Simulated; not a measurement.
**C2H8O2Ti: one molecule under many settings**

How do the results and run time of C2H8O2Ti respond when the settings are drawn wide?

Program: an electronic-structure code, Gaussian basis. Level of theory: the settings change from run to run. These are calculated values, not measurements.

### Step 1. The molecule

The structure was relaxed beforehand with PBE0-D4 in a triple-zeta def2 set.

SMILES `[CH3][Ti]([CH3])([OH])[OH]`, 13 atoms, charge 0, spin multiplicity 1.

Atoms are counted from 1 here; the program's logs count them from 0.

Bond lengths: C1–Ti2 2.068 Å, C1–H6 1.095 Å, C1–H7 1.094 Å, C1–H8 1.095 Å, Ti2–C3 2.068 Å, Ti2–O4 1.779 Å, Ti2–O5 1.779 Å, C3–H9 1.095 Å, C3–H10 1.094 Å, C3–H11 1.095 Å, O4–H12 0.954 Å, O5–H13 0.954 Å. Angles: Ti2–C1–H6 109.5°, Ti2–C1–H7 110.8°, Ti2–C1–H8 109.5°, H6–C1–H7 108.8°, H6–C1–H8 109.4°, H7–C1–H8 108.8°, C1–Ti2–C3 105.3°, C1–Ti2–O4 108.0°, C1–Ti2–O5 108.0°, C3–Ti2–O4 108.0°, C3–Ti2–O5 108.0°, O4–Ti2–O5 118.8°, Ti2–C3–H9 109.5°, Ti2–C3–H10 110.8°, Ti2–C3–H11 109.5°, H9–C3–H10 108.8°, H9–C3–H11 109.4°, H10–C3–H11 108.8° and more.

As a file:

```xyz
13
charge 0, multiplicity 1
C    -1.71797    0.57149    0.15310
Ti    0.17925    0.00055   -0.44099
C     1.13936   -0.58670    1.29444
O     0.02072   -1.42616   -1.49113
O     1.01415    1.43898   -1.07144
H    -1.64411    1.39492    0.87061
H    -2.31048    0.90360   -0.70499
H    -2.22451   -0.27679    0.62443
H     1.17424    0.25339    1.99540
H     2.16265   -0.91125    1.08178
H     0.59325   -1.41838    1.75095
H     0.15238   -1.90688   -2.30419
H     1.48147    1.92864   -1.74327
```

### Step 2. PBEsol/6-31G*

This run has multiplicity 3, atoms shaken by 0.08 Å, a point charge of -1.00 e beside it, D3(BJ) with three-body dispersion.

Contents of in.yaml:

```yaml
crystal:
  periodic: [false, false, false]
  atoms:
    - {symbol: C, position_ang: [-1.610343, 0.691128, 0.205581]}
    - {symbol: Ti, position_ang: [0.162432, 0.057773, -0.497221]}
    - {symbol: C, position_ang: [1.112589, -0.512964, 1.196526]}
    - {symbol: O, position_ang: [0.019084, -1.326370, -1.569859]}
    - {symbol: O, position_ang: [0.912726, 1.403202, -1.048127]}
    - {symbol: H, position_ang: [-1.624353, 1.325403, 0.874539]}
    - {symbol: H, position_ang: [-2.361871, 0.950738, -0.729970]}
    - {symbol: H, position_ang: [-2.224129, -0.199502, 0.621983]}
    - {symbol: H, position_ang: [1.070932, 0.308504, 2.171254]}
    - {symbol: H, position_ang: [2.168066, -0.826990, 1.133588]}
    - {symbol: H, position_ang: [0.570198, -1.501314, 1.741331]}
    - {symbol: H, position_ang: [0.216154, -1.875241, -2.244650]}
    - {symbol: H, position_ang: [1.368677, 1.851338, -1.884121]}
basis:
  gaussian: {orbitals: "6-31G*", point_charges: [{charge: -1.00, position_ang: [6.211, -0.884, 0.874]}]}
magnetization: {spin_polarized: true, initial_magnetization: 2}
hamiltonian: {xc: {name: PBEsol}, dispersion: d3bjatm}
output: {forces: true}
```

On the command line:

```sh
$ dft run in.yaml --threads 4 --pin off --events-out ev --progress --plain --max-ram 11315MiB
```

Standard output, shortened:

```text
Functional definition: PBEsol
  name "PBEsol"
  cite "Perdew et al., Phys. Rev. Lett. 100, 136406 (2008) doi:10.1103/PhysRevLett.100.136406"
  cite "Perdew, Burke & Ernzerhof, Phys. Rev. Lett. 77, 3865 (1996) doi:10.1103/PhysRevLett.77.3865"
  parent pbesol
[...]
1374 factors; their error is unknown
[...]
mean field -29345.64051969 eV, -1078.4323979092 hartree, gradient 3.5e-5 eV, S^2 2.003377; 6 other end points of the search recorded, 0 dependent functions left out
[...]
reference -29345.64061489 eV, -1078.4324014077 hartree; 30, 28 occupied and 82, 84 virtual orbitals, 1374 factors
Total energy: -29345.74981743 eV, -1078.4364145269 hartree
Atom 0 at    -1.610343     0.691128     0.205581 Å, force    -5.159028    -7.383433    -7.435633 eV/Å
Atom 1 at     0.162432     0.057773    -0.497221 Å, force    -1.204894    -3.936068     0.125583 eV/Å
Atom 2 at     1.112589    -0.512964     1.196526 Å, force    -0.187428    -1.301750     6.939282 eV/Å
Atom 3 at     0.019084    -1.326370    -1.569859 Å, force    -1.497351     1.748657     2.792876 eV/Å
Atom 4 at     0.912726     1.403202    -1.048127 Å, force     3.924270     6.399164    -4.395627 eV/Å
Atom 5 at    -1.624353     1.325403     0.874539 Å, force     0.153622     7.467080     7.123957 eV/Å
Atom 6 at    -2.361871     0.950738    -0.729970 Å, force     1.645982     0.109034     1.511873 eV/Å
Atom 7 at    -2.224129    -0.199502     0.621983 Å, force     1.174470     0.517663    -0.275663 eV/Å
Atom 8 at     1.070932     0.308504     2.171254 Å, force     0.023665    -1.566064    -2.573255 eV/Å
Atom 9 at     2.168066    -0.826990     1.133588 Å, force     0.382193     0.254885    -0.675070 eV/Å
Atom 10 at     0.570198    -1.501314     1.741331 Å, force     0.739534     2.120221    -1.658768 eV/Å
Atom 11 at     0.216154    -1.875241    -2.244650 Å, force     1.164135    -3.223703    -3.856185 eV/Å
Atom 12 at     1.368677     1.851338    -1.884121 Å, force    -1.118395    -1.200651     2.383809 eV/Å
Dipole moment:     0.461385    -0.050547    -0.226182 e Å
```

It took 9.5 s on 4 threads of Intel Xeon Platinum 8259CL at 2.50GHz, shared host; peak memory 0.36 GiB.

Largest force 11.680 eV/Å, dipole 2.48 D, ⟨S²⟩ 2.003.

### Step 3. B3LYP5/def2-TZVP

Options: multiplicity 3, restricted open-shell orbitals, atoms shaken by 0.08 Å, relativity set to scalar.

Contents of in.yaml:

```yaml
crystal:
  periodic: [false, false, false]
  atoms:
    - {symbol: C, position_ang: [-1.891443, 0.645322, 0.209062]}
    - {symbol: Ti, position_ang: [0.230557, -0.033120, -0.335487]}
    - {symbol: C, position_ang: [1.133678, -0.702911, 1.355585]}
    - {symbol: O, position_ang: [0.092995, -1.452560, -1.600322]}
    - {symbol: O, position_ang: [0.992107, 1.499919, -1.258867]}
    - {symbol: H, position_ang: [-1.653002, 1.517645, 0.747753]}
    - {symbol: H, position_ang: [-2.351102, 0.838930, -0.763507]}
    - {symbol: H, position_ang: [-2.213719, -0.243091, 0.769714]}
    - {symbol: H, position_ang: [1.082488, 0.195833, 1.982621]}
    - {symbol: H, position_ang: [2.113051, -0.991814, 1.117881]}
    - {symbol: H, position_ang: [0.566447, -1.417055, 1.780711]}
    - {symbol: H, position_ang: [0.035249, -1.899037, -2.356049]}
    - {symbol: H, position_ang: [1.514982, 1.917490, -1.674194]}
basis:
  gaussian: {orbitals: def2-TZVP}
magnetization: {spin_polarized: false, initial_magnetization: 2}
hamiltonian: {xc: {name: B3LYP5}, pseudopotentials: {relativity: scalar}}
output: {forces: true}
```

Same command.

Standard output, shortened:

```text
Functional definition: B3LYP5
  name "B3LYP5"
  cite "Stephens, Devlin, Chabalowski & Frisch, J. Phys. Chem. 98, 11623 (1994) doi:10.1021/j100096a001"
  cite "Becke, Phys. Rev. A 38, 3098 (1988) doi:10.1103/PhysRevA.38.3098"
  cite "Lee, Yang & Parr, Phys. Rev. B 37, 785 (1988) doi:10.1103/PhysRevB.37.785"
  cite "Vosko, Wilk & Nusair, Can. J. Phys. 58, 1200 (1980) doi:10.1139/p80-159"
[...]
1477 factors; their error is unknown
[...]
mean field -29513.29894859 eV, -1084.5937315283 hartree, gradient 8.1e-6 eV, S^2 2.000000; 8 other end points of the search recorded, 0 dependent functions left out
[...]
reference -29513.29925306 eV, -1084.5937427173 hartree; 30, 28 occupied and 187, 189 virtual orbitals, 1477 factors
Total energy: -29513.29925306 eV, -1084.5937427173 hartree
Relativity: scalar
[...]
Atom 3 at     0.092995    -1.452560    -1.600322 Å, force     0.246209     3.468720     6.083769 eV/Å
Atom 4 at     0.992107     1.499919    -1.258867 Å, force   -11.968352   -10.147615    10.289228 eV/Å
Atom 5 at    -1.653002     1.517645     0.747753 Å, force     0.329132     0.931556     0.820908 eV/Å
Atom 6 at    -2.351102     0.838930    -0.763507 Å, force     0.158394    -0.292747     0.185633 eV/Å
Atom 7 at    -2.213719    -0.243091     0.769714 Å, force     0.136552     0.379708    -0.260366 eV/Å
Atom 8 at     1.082488     0.195833     1.982621 Å, force     0.325247    -0.002434     0.039951 eV/Å
Atom 9 at     2.113051    -0.991814     1.117881 Å, force     1.465303    -0.486651    -0.113884 eV/Å
Atom 10 at     0.566447    -1.417055     1.780711 Å, force    -1.734993    -2.761921     1.582697 eV/Å
Atom 11 at     0.035249    -1.899037    -2.356049 Å, force    -0.327530    -2.638964    -4.513681 eV/Å
Atom 12 at     1.514982     1.917490    -1.674194 Å, force    11.089521     8.838414    -8.747232 eV/Å
Dipole moment:    -0.464009     0.126169     0.183557 e Å
```

It took 40 s on 4 threads of Intel Xeon Platinum 8259CL at 2.50GHz, shared host; peak memory 1.1 GiB.

Largest force 18.764 eV/Å, dipole 2.47 D.

### Step 4. wB97/ANO-RCC-VTZP

This run has atoms shaken by 0.08 Å.

Contents of in.yaml:

```yaml
crystal:
  periodic: [false, false, false]
  atoms:
    - {symbol: C, position_ang: [-1.692630, 0.609960, 0.171689]}
    - {symbol: Ti, position_ang: [0.258791, 0.070450, -0.406377]}
    - {symbol: C, position_ang: [1.162533, -0.623992, 1.419214]}
    - {symbol: O, position_ang: [0.051586, -1.395035, -1.559418]}
    - {symbol: O, position_ang: [0.989657, 1.351479, -1.092163]}
    - {symbol: H, position_ang: [-1.754329, 1.208316, 0.833289]}
    - {symbol: H, position_ang: [-2.372572, 0.906060, -0.614614]}
    - {symbol: H, position_ang: [-2.113278, -0.261703, 0.775235]}
    - {symbol: H, position_ang: [1.151111, 0.233680, 1.980831]}
    - {symbol: H, position_ang: [2.282415, -1.088066, 0.900957]}
    - {symbol: H, position_ang: [0.489855, -1.436100, 1.599390]}
    - {symbol: H, position_ang: [0.157975, -1.889926, -2.441822]}
    - {symbol: H, position_ang: [1.663450, 1.866559, -1.757331]}
basis:
  gaussian: {orbitals: ANO-RCC-VTZP}
hamiltonian: {xc: {name: wB97}}
output: {forces: true}
```

Launched as before.

Standard output:

```text
Functional definition: wB97
  name "wB97"
  cite "Chai & Head-Gordon, J. Chem. Phys. 128, 084106 (2008) doi:10.1063/1.2834918"
  cite "Becke, J. Chem. Phys. 107, 8554 (1997) doi:10.1063/1.475007"
  parameter omega = 0.4/bohr
  parameter cx1 = 1.13116
  parameter cx2 = -2.74915
  parameter cx3 = 12.0900
  parameter cx4 = -5.71642
  parameter css1 = -2.55352
  parameter css2 = 11.8926
  parameter css3 = -26.9452
  parameter css4 = 17.0927
  parameter cos1 = 3.99051
  parameter cos2 = -17.0066
  parameter cos3 = 1.07292
  parameter cos4 = 8.88211
  # The coefficients of nought are those of the uniform gas.
  exchange = spin_sum(e_x_unif_sr(omega)*poly(b97_u_x, 1, cx1, cx2, cx3, cx4)) + exact_x_lr(omega)
  correlation = spin_sum(e_c_pw_same_spin*poly(b97_u_same, 1, css1, css2, css3, css4))
      + integral(e_c_pw_opposite_spin*poly(b97_u_opposite, 1, cos1, cos2, cos3, cos4))
1837 factors; their error is unknown
676 factors; integrals over basis functions are off by at most 1.1e-5 eV
mean field evaluation 1: about -29523.4973 eV, gradient 9.1e1 eV
mean field evaluation 2: about -29484.1608 eV, gradient 2.0e2 eV
mean field evaluation 4: about -29538.8876 eV, gradient 8.6e0 eV
mean field evaluation 8: about -29539.0270 eV, gradient 2.3e-1 eV
mean field evaluation 16: about -29538.9826 eV, gradient 6.2e-3 eV
mean field -29538.98259044 eV, -1085.5375879570 hartree, gradient 5.5e-5 eV, S^2 0.000000; 0 other end points of the search recorded, 0 dependent functions left out
the calculation of the forces begins
reference -29538.98256618 eV, -1085.5375870656 hartree; 29, 29 occupied and 262, 262 virtual orbitals, 1837 factors
Total energy: -29538.98256618 eV, -1085.5375870656 hartree
Relativity: scalar
Atom 0 at    -1.692630     0.609960     0.171689 Å, force     0.612607    -8.925447    -6.860636 eV/Å
Atom 1 at     0.258791     0.070450    -0.406377 Å, force    -3.437787    -6.471312     1.564269 eV/Å
Atom 2 at     1.162533    -0.623992     1.419214 Å, force     2.863504    -2.298616    -5.606620 eV/Å
Atom 3 at     0.051586    -1.395035    -1.559418 Å, force     0.535868    -0.196202    -1.345154 eV/Å
Atom 4 at     0.989657     1.351479    -1.092163 Å, force     5.661327     6.643456    -4.943422 eV/Å
Atom 5 at    -1.754329     1.208316     0.833289 Å, force    -0.273505     8.918414     8.586593 eV/Å
Atom 6 at    -2.372572     0.906060    -0.614614 Å, force    -0.182651    -0.234299    -0.376363 eV/Å
Atom 7 at    -2.113278    -0.261703     0.775235 Å, force     0.377578     0.276157    -1.383481 eV/Å
Atom 8 at     1.151111     0.233680     1.980831 Å, force     0.552005     1.644246     2.089086 eV/Å
Atom 9 at     2.282415    -1.088066     0.900957 Å, force    -3.344170     1.653962     2.181181 eV/Å
Atom 10 at     0.489855    -1.436100     1.599390 Å, force    -0.239143    -0.504876     0.765293 eV/Å
Atom 11 at     0.157975    -1.889926    -2.441822 Å, force    -0.259079     1.546065     2.538121 eV/Å
Atom 12 at     1.663450     1.866559    -1.757331 Å, force    -2.866554    -2.051549     2.791132 eV/Å
Dipole moment:     0.358813     0.342434    -0.517997 e Å
```

It took 32 s on 4 threads of Intel Xeon Platinum 8259CL at 2.50GHz, shared host; peak memory 1.2 GiB.

Largest force 12.383 eV/Å, dipole 3.44 D.

(Part 1 of 2 ends here.)
